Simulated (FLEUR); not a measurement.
MnRu: equation of state with BLYP

Crystal: MnRu.

```
CELL_PARAMETERS angstrom
2.62522 0.00000 0.00000
-1.31261 2.27351 0.00000
0.00000 0.00000 4.06551
ATOMIC_POSITIONS crystal
Ru 0.33333 0.66667 0.00000
Mn 0.66667 0.33333 0.50000
```

The cell comes from a database or a generator and needn't be the stable form of this composition.

```
Program                  : FLEUR MaX-R8.1 (later development tree)
Task                     : equation of state
Functional               : BLYP
Potentials or basis      : all-electron
Basis                    : FLAPW
Kmax                     : 4.95 1/bohr
k mesh                   : 12 × 12 × 7
Occupations              : fermi-dirac, width 0.05 eV
Spin                     : collinear spin, program default start
Gmax                     : 15.3 1/bohr
Muffin-tin radii         : Ru 2.23, Mn 1.98 bohr
lmax                     : Ru 9, Mn 8
lnonsphr                 : Ru 9, Mn 8
Local orbitals a species : Ru 5, Mn 5
```

```
Equilibrium volume                        : 12.91 Å³/atom (rough: see the caveat)
Bulk modulus at fixed shape and positions : 259 GPa (rough)
```

Energy against volume, from the lowest point:
```tsv
volume (Å³/atom)	energy (meV/atom)
11.404	179.96
11.647	121.73
12.132	42.78
12.618	5.53
12.860	0.00
```

Caveat: the minimum lies near or beyond the end of the volumes run; the cell was scaled at fixed shape and fractional positions, which overstates the stiffness of a crystal with free parameters, most of all of layers and chains.
